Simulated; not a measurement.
# LuW2: one candidate of a structure search

The task: take a trial cell of LuW2 to zero force and stress.

Program: an electronic-structure code. Level of theory: DFT PBE, scalar-relativistic, plane waves, PAW. These are calculated values, not measurements.

## Step 1: The starting structure

Symmetry: Fm-3m, No. 225, cubic system. The conventional cell has a = 6.027 Å, b = 6.027 Å, c = 6.027 Å, α = 90.00°, β = 90.00°, γ = 90.00°. Around Lu (site symmetry m-3m) lie 8 W at 2.61 Å. W (site symmetry -43m) has 4 Lu at 2.61 Å as nearest neighbours.

Structure file:

```xyz
3
Lattice="0.0000 3.0135 3.0135 3.0135 0.0000 3.0135 3.0135 3.0135 0.0000" Properties=species:S:1:pos:R:3 pbc="T T T"
Lu    0.0000    0.0000    0.0000
W     1.5068    1.5068    1.5068
W     4.5203    4.5203    4.5203
```

A structure generator made this guess: species swapped into a database cell of NdH2 (Fm-3m, No. 225), with Lu on the Nd sites and W on the H sites. Its size is a rough estimate.

## Step 2: The guess as it stands, on a coarse mesh

The input, input.yaml:

```yaml
crystal:
  lattice:
    - [0.0, 3.01350071, 3.01350071]
    - [3.01350071, 0.0, 3.01350071]
    - [3.01350071, 3.01350071, 0.0]
  atoms:
    - { symbol: Lu, position: [0.0, 0.0, 0.0] }
    - { symbol: W, position: [0.25, 0.25, 0.25] }
    - { symbol: W, position: [0.75, 0.75, 0.75] }
basis:
  ecutwfc: 420
kpoints:
  mp_grid: { grid: [6, 6, 6] }
hamiltonian:
  xc: pbe
scf:
  occupations: { method: gaussian, width: 0.1 }
  lower_state_search: "off"
output:
  forces: true
  stress: true
  eigenvalues: true
```

The run is started by

```bash
$ dft run input.yaml --threads 1 --pin off --max-ram 2048MiB --backend cpu --events-out ev --progress --plain --runs-dir out
```

The log of the run (excerpt; [...] marks lines left out):

```text
Warning: RAYON_NUM_THREADS=1 ignored (pool sized by the plan → 1); use --threads N
[...]
Pseudopotentials: kind: paw
Pseudopotential: Lu, paw, valence charge 25, recommended cutoff 420 eV (normal), Lu.paw
Pseudopotential: W, paw, valence charge 14, recommended cutoff 420 eV (normal), W.paw
Functional definition: PBE
[...]
Crystal: 3 atoms, lattice volume = 54.732 Å³
Basis set: ecut = 420 eV, 1067 PW (Γ), exchange–correlation on 60×60×60 points (8 copies of the dense FFT grid, shifted against one another)
Bands: 32, of which v1, the nominal top of the filled ones, is band 27 counted from 1 (26 counted from 0)
Symmetry: 48 space group operations
Space group: Fm-3m (ITA 225), of the structure as read, at distance tolerance 3.8e-5 Å
k-points: 16 of 216
[...]
SCF iter   1: F=—  HF=-35495.451303 eV  |F-HF|=—  |Δ(HF+E_count)|=         —  Δρ=9.09e-3  dr2=2.73e-2  ethr=1.77e-3  ⟨swp⟩=6.0  Hψ=2557  notcnv=0
[...]
SCF iter   6: F=-35495.441238 eV  HF=-35495.441238 eV  |F-HF|=5.64e-8  |Δ(HF+E_count)|=   6.55e-7  Δρ=2.00e-5  dr2=7.97e-8  ethr=1.89e-10  ⟨swp⟩=9.7  Hψ=3935  notcnv=0
[...]
SCF converged after 6 iterations
Free energy (F): -35495.441238 eV
[...]
E sigma→0 (E₀):  -35495.436761 eV
Entropy (-TS):   -0.008954 eV (-2.985 meV/atom)
Fermi energy:    19.832019 eV
[...]
--- Forces (eV/Å), atoms counted from 1 ---
  atom   1  Lu    -0.00000000    -0.00000000     0.00000000
  atom   2  W      0.00000000    -0.00000000    -0.00000000
  atom   3  W     -0.00000000    -0.00000000     0.00000000
[...]
--- Stress (GPa, compression-positive) ---
       23.861012       0.000000       0.000000
        0.000000      23.861012      -0.000000
        0.000000       0.000000      23.861012
  P = ⅓ Tr σ = 23.8610 GPa (238.610 kbar)
--- Band table (eV; the first three rows and the last of 16) ---
[...]
```

Wall time 2.9 s (1 thread of Intel Xeon Platinum 8259CL at 2.50GHz (Skylake/Cascade Lake), shared host); peak memory 0.39 GiB.

Read-out: pressure 23.9 GPa, largest force 0.00 eV/Å, gap on this mesh none (metal). A cheap, loose relaxation comes first.

## Step 3: Rough relaxation on the coarse mesh

Changes to input.yaml since step 2:

```diff
@@ -22 +22,6 @@
   eigenvalues: true
+relax:
+  adjacent_minimum: "off"
+  f_tol: 0.04
+  max_steps: 70
+  cell: { stress_tol: 0.4 }
```

The run is started by

```bash
$ dft run input.yaml --threads 1 --pin off --max-ram 2048MiB --backend cpu --events-out ev --progress --plain --runs-dir out
```

The log of the run:

```text
Warning: RAYON_NUM_THREADS=1 ignored (pool sized by the plan → 1); use --threads N
Engine: dft, x86_64-unknown-linux-gnu
Pseudopotentials: kind: paw
Pseudopotential: Lu, paw, valence charge 25, recommended cutoff 420 eV (normal), Lu.paw
Pseudopotential: W, paw, valence charge 14, recommended cutoff 420 eV (normal), W.paw
Functional definition: PBE
  parameter kappa = 0.804
  parameter beta = 0.06672455060314922
  exchange = pbe_x(kappa = kappa, mu = beta*pi^2/3)
  correlation = pbe_c(beta = beta)
Crystal: 3 atoms, lattice volume = 54.732 Å³
Basis set: ecut = 420 eV, 1067 PW (Γ), exchange–correlation on 60×60×60 points (8 copies of the dense FFT grid, shifted against one another)
Bands: 32, of which v1, the nominal top of the filled ones, is band 27 counted from 1 (26 counted from 0)
Symmetry: 48 space group operations
Space group: Fm-3m (ITA 225), of the structure as read, at distance tolerance 3.8e-5 Å
k-points: 16 of 216
Non-local potential: Lu, projectors of the file, l = 0: 3, l = 1: 2, l = 2: 2, l = 3: 3
Non-local potential: W, projectors of the file, l = 0: 3, l = 1: 2, l = 2: 2, l = 3: 1
PAW form: soft (Blöchl's): semilocal exchange-correlation on the pseudo side does not see the compensation charge
PAW one-centre angular grid: Lu, 590 points (default); XC on 64 Gauss nodes
PAW one-centre angular grid: W, 590 points (default); XC on 64 Gauss nodes
Initial density: superposition of atomic densities (neutral atoms: chi_scale 0, normalization atom), corrected by the library's trained network
Initial wavefunctions: pseudopotential atomic-orbital guess
Functional: x = pbe(κ = 0.804, μ = 0.2195149727645171), c = pbe(β = 0.06672455060314922)
SCF iter   1: F=—  HF=-35495.451303 eV  |F-HF|=—  |Δ(HF+E_count)|=         —  Δρ=9.09e-3  dr2=2.73e-2  ethr=1.77e-3  ⟨swp⟩=6.0  Hψ=2557  notcnv=0
preconditioner: auto → none  [insulator: Δε(μ)=0.171 eV  Ē_g=8.850 eV  σ=0.100 eV  W_gap=0.74  n_scr=14 (ndim 8)  ℏωp=29.7 eV  f_vac=0.002  D(μ)=1.74/eV (n_scr^D=14)  ε∞_Penn≈12.3]
SCF iter   2: F=—  HF=-35495.441800 eV  |F-HF|=—  |Δ(HF+E_count)|=   9.50e-3  Δρ=2.26e-3  dr2=1.61e-3  ethr=5.16e-5  ⟨swp⟩=2.4  Hψ=1172  notcnv=0  defer=1
SCF iter   3: F=—  HF=-35495.441236 eV  |F-HF|=—  |Δ(HF+E_count)|=   5.63e-4  Δρ=1.53e-3  dr2=6.21e-4  ethr=3.03e-6  ⟨swp⟩=2.2  Hψ=943  notcnv=0  defer=1
SCF iter   4: F=—  HF=-35495.441246 eV  |F-HF|=—  |Δ(HF+E_count)|=   9.48e-6  Δρ=5.46e-4  dr2=9.76e-5  ethr=1.17e-6  ⟨swp⟩=2.1  Hψ=763  notcnv=0  defer=1
SCF iter   5: F=—  HF=-35495.441237 eV  |F-HF|=—  |Δ(HF+E_count)|=   8.74e-6  Δρ=1.32e-4  dr2=4.92e-6  ethr=1.84e-7  ⟨swp⟩=2.0  Hψ=725  notcnv=0  defer=1
SCF iter   6: F=-35495.441238 eV  HF=-35495.441238 eV  |F-HF|=5.64e-8  |Δ(HF+E_count)|=   6.55e-7  Δρ=2.00e-5  dr2=7.97e-8  ethr=1.89e-10  ⟨swp⟩=9.7  Hψ=3935  notcnv=0
SCF 1 converged in 6 iterations: F = -35495.441238 eV  dr2 = 7.97e-8
relax step   1: F+E_penalty+E_count = -35495.44123767 eV  Δ(F+E_penalty+E_count) = +0.000e0 eV  max|allowed force component| = 3.392e-17 eV/Å  Δτ_max = 0.0000 Å  P = +23.861 GPa  Ω = 54.732 Å³  (6 SCF iters, dr2 threshold 1.00e-7 eV, accepted)
Crystal: 3 atoms, lattice volume = 62.958 Å³
Basis set: ecut = 420 eV, 1243 PW (Γ), exchange–correlation on 60×60×60 points (8 copies of the dense FFT grid, shifted against one another)
Initial density: handed on by an earlier stage of this run
Initial wavefunctions: those handed on with the density
iter 1 solved again at ethr=3.56e-4 eV; its pass at ethr=3.10e-3 eV (dr2=1.89e-1 eV) is discarded
SCF iter   1: F=—  HF=-35496.076022 eV  |F-HF|=—  |Δ(HF+E_count)|=         —  Δρ=1.35e-2  dr2=1.89e-1  ethr=3.56e-4  ⟨swp⟩=1.6  Hψ=4073  notcnv=0
preconditioner: auto → LDOS  [insulator: Δε(μ)=0.160 eV  Ē_g=8.266 eV  σ=0.100 eV  W_gap=0.73  n_scr=14 (ndim 8)  ℏωp=27.7 eV  f_vac=0.017  D(μ)=2.30/eV (n_scr^D=14)  ε∞_Penn≈12.2  β→1.0]
SCF iter   2: F=—  HF=-35496.089066 eV  |F-HF|=—  |Δ(HF+E_count)|=   1.30e-2  Δρ=1.79e-2  dr2=1.35e-1  ethr=3.56e-4  ⟨swp⟩=3.1  Hψ=1382  notcnv=0
preconditioner: auto → none  [insulator: Δε(μ)=0.180 eV  Ē_g=8.057 eV  σ=0.100 eV  W_gap=0.78  n_scr=14 (ndim 8)  ℏωp=27.7 eV  f_vac=0.007  D(μ)=1.86/eV (n_scr^D=14)  ε∞_Penn≈12.8  β→0.5]
SCF iter   3: F=—  HF=-35496.027468 eV  |F-HF|=—  |Δ(HF+E_count)|=   6.16e-2  Δρ=7.48e-3  dr2=5.59e-2  ethr=2.56e-4  ⟨swp⟩=3.1  Hψ=1501  notcnv=0  defer=6
SCF iter   4: F=—  HF=-35496.014349 eV  |F-HF|=—  |Δ(HF+E_count)|=   1.31e-2  Δρ=2.10e-3  dr2=2.45e-3  ethr=1.05e-4  ⟨swp⟩=2.8  Hψ=1023  notcnv=0  defer=4
SCF iter   5: F=—  HF=-35496.014095 eV  |F-HF|=—  |Δ(HF+E_count)|=   2.54e-4  Δρ=5.32e-4  dr2=8.69e-5  ethr=4.61e-6  ⟨swp⟩=3.0  Hψ=1209  notcnv=0  defer=4
SCF iter   6: F=—  HF=-35496.014108 eV  |F-HF|=—  |Δ(HF+E_count)|=   1.33e-5  Δρ=2.29e-4  dr2=1.48e-5  ethr=1.64e-7  ⟨swp⟩=2.9  Hψ=1008  notcnv=0  defer=4
SCF iter   7: F=—  HF=-35496.014116 eV  |F-HF|=—  |Δ(HF+E_count)|=   7.60e-6  Δρ=2.79e-5  dr2=4.65e-7  ethr=2.79e-8  ⟨swp⟩=3.2  Hψ=1044  notcnv=0  defer=4
SCF iter   8: F=-35496.014116 eV  HF=-35496.014116 eV  |F-HF|=5.53e-8  |Δ(HF+E_count)|=   1.30e-7  Δρ=1.00e-5  dr2=4.36e-8  ethr=5.66e-10  ⟨swp⟩=11.1  Hψ=3365  notcnv=0
the search or the solves at the SCF's close seem to have found levels that the self-consistency loop had missed (the run counts 1). By its estimate they hold under 1e-12 electrons; where the run keeps them, the occupations were computed again with them
SCF 2 converged in 8 iterations: F = -35496.014116 eV  dr2 = 4.36e-8
relax step   2: F+E_penalty+E_count = -35496.01411577 eV  Δ(F+E_penalty+E_count) = -5.729e-1 eV  max|allowed force component| = 9.560e-17 eV/Å  Δτ_max = 0.0000 Å  P = +1.218 GPa  Ω = 62.958 Å³  energy of the carried Pulay correction = -3.200e-3 eV  (8 SCF iters, dr2 threshold 3.00e-7 eV, accepted)
Crystal: 3 atoms, lattice volume = 63.470 Å³
iter 1 solved again at ethr=1.40e-6 eV; its pass at ethr=3.10e-3 eV (dr2=7.43e-4 eV) is discarded
SCF iter   1: F=—  HF=-35496.016525 eV  |F-HF|=—  |Δ(HF+E_count)|=         —  Δρ=7.89e-4  dr2=7.23e-4  ethr=1.40e-6  ⟨swp⟩=3.1  Hψ=3179  notcnv=0
preconditioner: auto → none  [insulator: Δε(μ)=0.174 eV  Ē_g=8.315 eV  σ=0.100 eV  W_gap=0.77  n_scr=14 (ndim 8)  ℏωp=27.6 eV  f_vac=0.008  D(μ)=1.97/eV (n_scr^D=14)  ε∞_Penn≈12.0]
SCF iter   2: F=—  HF=-35496.016311 eV  |F-HF|=—  |Δ(HF+E_count)|=   2.14e-4  Δρ=1.77e-4  dr2=3.23e-5  ethr=1.37e-6  ⟨swp⟩=3.1  Hψ=964  notcnv=0
SCF iter   3: F=—  HF=-35496.016291 eV  |F-HF|=—  |Δ(HF+E_count)|=   2.03e-5  Δρ=8.16e-5  dr2=3.40e-6  ethr=6.10e-8  ⟨swp⟩=2.9  Hψ=1134  notcnv=0
iter 4 did not close the SCF: its close was put off for the readings that it lacked (scf_convergence_deferred on its scf_iter line)
SCF iter   4: F=-35496.016290 eV  HF=-35496.016290 eV  |F-HF|=2.40e-8  |Δ(HF+E_count)|=   6.99e-7  Δρ=1.70e-5  dr2=1.29e-7  ethr=6.42e-9  ⟨swp⟩=3.1  Hψ=1171  notcnv=0
iter 5 did not close the SCF: its close was put off for the readings that it lacked (scf_convergence_deferred on its scf_iter line)
SCF iter   5: F=-35496.016290 eV  HF=-35496.016290 eV  |F-HF|=2.02e-8  |Δ(HF+E_count)|=   8.37e-9  Δρ=4.73e-6  dr2=7.15e-9  ethr=2.43e-10  ⟨swp⟩=3.1  Hψ=1174  notcnv=0
SCF iter   6: F=-35496.016290 eV  HF=-35496.016290 eV  |F-HF|=4.07e-10  |Δ(HF+E_count)|=   3.37e-9  Δρ=2.66e-6  dr2=2.43e-9  ethr=1.35e-11  ⟨swp⟩=5.9  Hψ=3216  notcnv=0
SCF 3 converged in 6 iterations: F = -35496.016290 eV  dr2 = 2.43e-9
relax step   3: F+E_penalty+E_count = -35496.01629005 eV  Δ(F+E_penalty+E_count) = -2.174e-3 eV  max|allowed force component| = 1.234e-16 eV/Å  Δτ_max = 0.0000 Å  P = +0.265 GPa  Ω = 63.470 Å³  energy of the carried Pulay correction = -3.385e-3 eV  (6 SCF iters, dr2 threshold 3.00e-7 eV, accepted)
Initial wavefunctions: pseudopotential atomic-orbital guess (no wavefunctions were taken with the density)
iter 1 solved again at ethr=7.68e-8 eV; its pass at ethr=3.10e-3 eV (dr2=4.07e-5 eV) is discarded
SCF iter   1: F=—  HF=-35496.019436 eV  |F-HF|=—  |Δ(HF+E_count)|=         —  Δρ=3.95e-4  dr2=7.87e-6  ethr=7.68e-8  ⟨swp⟩=5.3  Hψ=4622  notcnv=0
preconditioner: auto → none  [insulator: Δε(μ)=0.175 eV  Ē_g=8.322 eV  σ=0.100 eV  W_gap=0.77  n_scr=14 (ndim 8)  ℏωp=27.6 eV  f_vac=0.008  D(μ)=1.95/eV (n_scr^D=14)  ε∞_Penn≈12.0]
SCF iter   2: F=—  HF=-35496.019607 eV  |F-HF|=—  |Δ(HF+E_count)|=   1.71e-4  Δρ=2.00e-4  dr2=2.88e-6  ethr=1.49e-8  ⟨swp⟩=3.1  Hψ=1028  notcnv=0
SCF iter   3: F=—  HF=-35496.019648 eV  |F-HF|=—  |Δ(HF+E_count)|=   4.08e-5  Δρ=1.08e-4  dr2=5.42e-7  ethr=5.43e-9  ⟨swp⟩=2.5  Hψ=968  notcnv=0
SCF iter   4: F=—  HF=-35496.019664 eV  |F-HF|=—  |Δ(HF+E_count)|=   1.62e-5  Δρ=3.64e-5  dr2=6.40e-8  ethr=1.02e-9  ⟨swp⟩=2.2  Hψ=907  notcnv=0
SCF iter   5: F=—  HF=-35496.019666 eV  |F-HF|=—  |Δ(HF+E_count)|=   1.97e-6  Δρ=6.92e-6  dr2=2.82e-9  ethr=1.21e-10  ⟨swp⟩=2.1  Hψ=910  notcnv=0
SCF iter   6: F=-35496.019666 eV  HF=-35496.019666 eV  |F-HF|=5.38e-10  |Δ(HF+E_count)|=   7.08e-8  Δρ=7.07e-7  dr2=6.19e-11  ethr=3.62e-12  ⟨swp⟩=7.2  Hψ=2995  notcnv=0
SCF 4 converged in 6 iterations: F = -35496.019666 eV  dr2 = 6.19e-11
relax step   4: F+E_penalty+E_count = -35496.01966642 eV  Δ(F+E_penalty+E_count) = -3.376e-3 eV  max|allowed force component| = 1.234e-16 eV/Å  Δτ_max = 0.0000 Å  P = +0.263 GPa  Ω = 63.470 Å³  stress off target by 2.63e-1 GPa  SCF on the basis re-selected at this cell (its energy is not comparable with the rows above)  (6 SCF iters)
basis re-selected at this cell: Δ(F+E_penalty+E_count) = -3.376e-3 eV, ΔP = -0.002 GPa vs the last step (what re-selecting the basis moved, of the pressure what is left beyond the Pulay correction that the steps carried, after the strain that the cell walked since its last selection, with what the two solves' SCF thresholds leave and, on support functions, any second-order correction that the steps lacked; it is no measure of the basis error at this ecutwfc). This SCF's stress stands 2.63e-1 GPa from its target on what of the cell is left free (relax.cell.stress_tol is 4.00e-1 GPa) and its largest allowed force component is 1.23e-16 eV/Å (relax.f_tol is 4.00e-2 eV/Å): within both
SCF converged after 6 iterations
Free energy (F): -35496.019666 eV
Harris-Foulkes:  -35496.019666 eV  (|F-HF|=5.38e-10)
Internal energy: -35496.009907 eV  (E = F + TS)
E sigma→0 (E₀):  -35496.014787 eV
Entropy (-TS):   -0.009760 eV (-3.253 meV/atom)
Fermi energy:    16.618001 eV
--- Per-component energies (eV) ---
  E_band       = -214.767464
  E_kinetic    = 1324.805150
  E_local      = -8686.324770  (includes V_loc(G=0)·N_el)
  E_nonlocal   = 578.661235
  E_hartree    = 3601.626839
  E_xc         = -751.017416
  E_vxc        = -734.814154  (∫ρ·V_xc dr)
  E_paw        = -24499.648243  (= ΣΔE_a)
  E_vpaw       = 99.651407  (= ΣTr[D̂ρ^β])
  E_aug_tail   = -0.000087  (compensation charges beyond the density's cutoff)
  E_ewald      = -7064.112615
  E_smearing   = -0.009760  (= −TS)
  E_closure    = 0.000000  (closes the sum)
  Σ components = -35496.019666   (vs F -35496.019666, Δ=0.00e0)
--- Forces (eV/Å), atoms counted from 1 ---
  atom   1  Lu    -0.00000000     0.00000000    -0.00000000
  atom   2  W      0.00000000     0.00000000     0.00000000
  atom   3  W     -0.00000000    -0.00000000    -0.00000000
  max |Σ_I F_I| component: 3.24e-17 eV/Å
--- Stress (GPa, compression-positive) ---
        0.262735       0.000000       0.000000
        0.000000       0.262735       0.000000
        0.000000       0.000000       0.262735
  P = ⅓ Tr σ = 0.2627 GPa (2.627 kbar)
--- Band table (eV; the first three rows and the last of 16) ---
  k-point 0: bands = ["-57.1467", "-57.1205", "-37.9368", "-21.4701", "-21.4701", "-21.4701", "-21.3021", "-21.3021", "-21.3021", "-8.8184", "-8.8184", "-8.8184", "9.6918", "12.8771", "12.9335", "12.9335", "12.9335", "12.9350", "12.9350", "12.9350", "13.3884", "13.3884", "15.1482", "15.1482", "15.1482", "16.9743", "16.9743", "16.9743", "19.8046", "19.8046", "19.8046", "20.2438"]
  k-point 1: bands = ["-57.1449", "-57.1222", "-37.9376", "-21.4629", "-21.4598", "-21.4598", "-21.3141", "-21.3141", "-21.3091", "-8.8232", "-8.8137", "-8.8137", "10.1561", "12.8690", "12.8887", "12.8887", "12.9205", "12.9341", "12.9341", "12.9353", "13.6544", "13.6544", "14.8518", "15.2614", "15.2614", "16.7973", "16.7973", "16.9637", "18.6303", "18.7859", "18.7859", "21.1782"]
  k-point 2: bands = ["-57.1400", "-57.1269", "-37.9392", "-21.4350", "-21.4311", "-21.4311", "-21.3463", "-21.3463", "-21.3369", "-8.8313", "-8.8044", "-8.8044", "11.3889", "12.8248", "12.8574", "12.8574", "12.9069", "12.9348", "12.9348", "12.9358", "14.2909", "14.2909", "14.5868", "15.4562", "15.4562", "15.6813", "16.4331", "16.4331", "17.6591", "17.6591", "17.6982", "21.7118"]
  k-point 15: bands = ["-57.1355", "-57.1312", "-37.9411", "-21.5174", "-21.4929", "-21.4507", "-21.3348", "-21.2712", "-21.2612", "-8.8475", "-8.8019", "-8.7800", "12.7571", "12.8271", "12.8411", "12.8584", "12.9023", "12.9087", "12.9193", "13.1881", "13.2595", "13.6046", "14.5679", "15.1651", "16.0081", "16.3016", "16.8423", "17.1450", "17.1816", "18.2102", "18.8828", "20.5237"]
--- Relaxed structure (3 steps of the walk, 3 accepted, 1 SCFs on fresh bases) ---
  F+E_penalty+E_count = -35496.01966642 eV   max|allowed force component| = 1.234e-16 eV/Å   (the final SCF, on the basis selected at the relaxed cell)
  cell:  # Å, volume = 63.4705 Å³
    - [-1.7833802115134564e-33, 3.1660218269816958, 3.1660218269816958]
    - [3.1660218269816958, -5.859677837829928e-34, 3.1660218269816958]
    - [3.1660218269816958, 3.1660218269816958, -5.350140634540369e-34]
  atoms:
    - { symbol: Lu, position: [-7.538557072850803e-34, 9.936293664002231e-34, 6.129983911135515e-34] }
    - { symbol: W, position: [0.25, 0.25, 0.25] }
    - { symbol: W, position: [0.75, 0.75, 0.75] }
```

Run time: 11 s. Hardware: 1 thread of Intel Xeon Platinum 8259CL at 2.50GHz (Skylake/Cascade Lake), shared host; peak memory 0.42 GiB.

Step by step:

| step | E - E(step 1) (eV/cell) | largest force component (eV/Å) | pressure (GPa) | volume (Å³) |
| --- | --- | --- | --- | --- |
| 1 | 0.0000 | 0.0000 | 23.86 | 54.73 |
| 2 | -0.5729 | 0.0000 | 1.22 | 62.96 |
| 3 | -0.5751 | 0.0000 | 0.27 | 63.47 |
| 4 | -0.5784 | 0.0000 | 0.26 | 63.47 |

Step 1 is the start. Step 4 repeats the geometry before it on a plane-wave basis chosen anew for that cell, so its energy need not be comparable with the rows above.

Lengths and angles in the start's conventional setting:

|  | before | after | change |
| --- | --- | --- | --- |
| a (Å) | 6.027 | 6.332 | +5.1 % |
| b (Å) | 6.027 | 6.332 | +5.1 % |
| c (Å) | 6.027 | 6.332 | +5.1 % |
| volume (Å³/atom) | 18.24 | 21.16 | +16.0 % |
| shortest distance (Å) | 2.610 | 2.742 | +5.1 % |
| space group (0.01 Å) | Fm-3m | Fm-3m | same |

Forces and stress were held to the start's 48 operations: a distortion of lower symmetry was not tested.

[end of part 1 of 2]
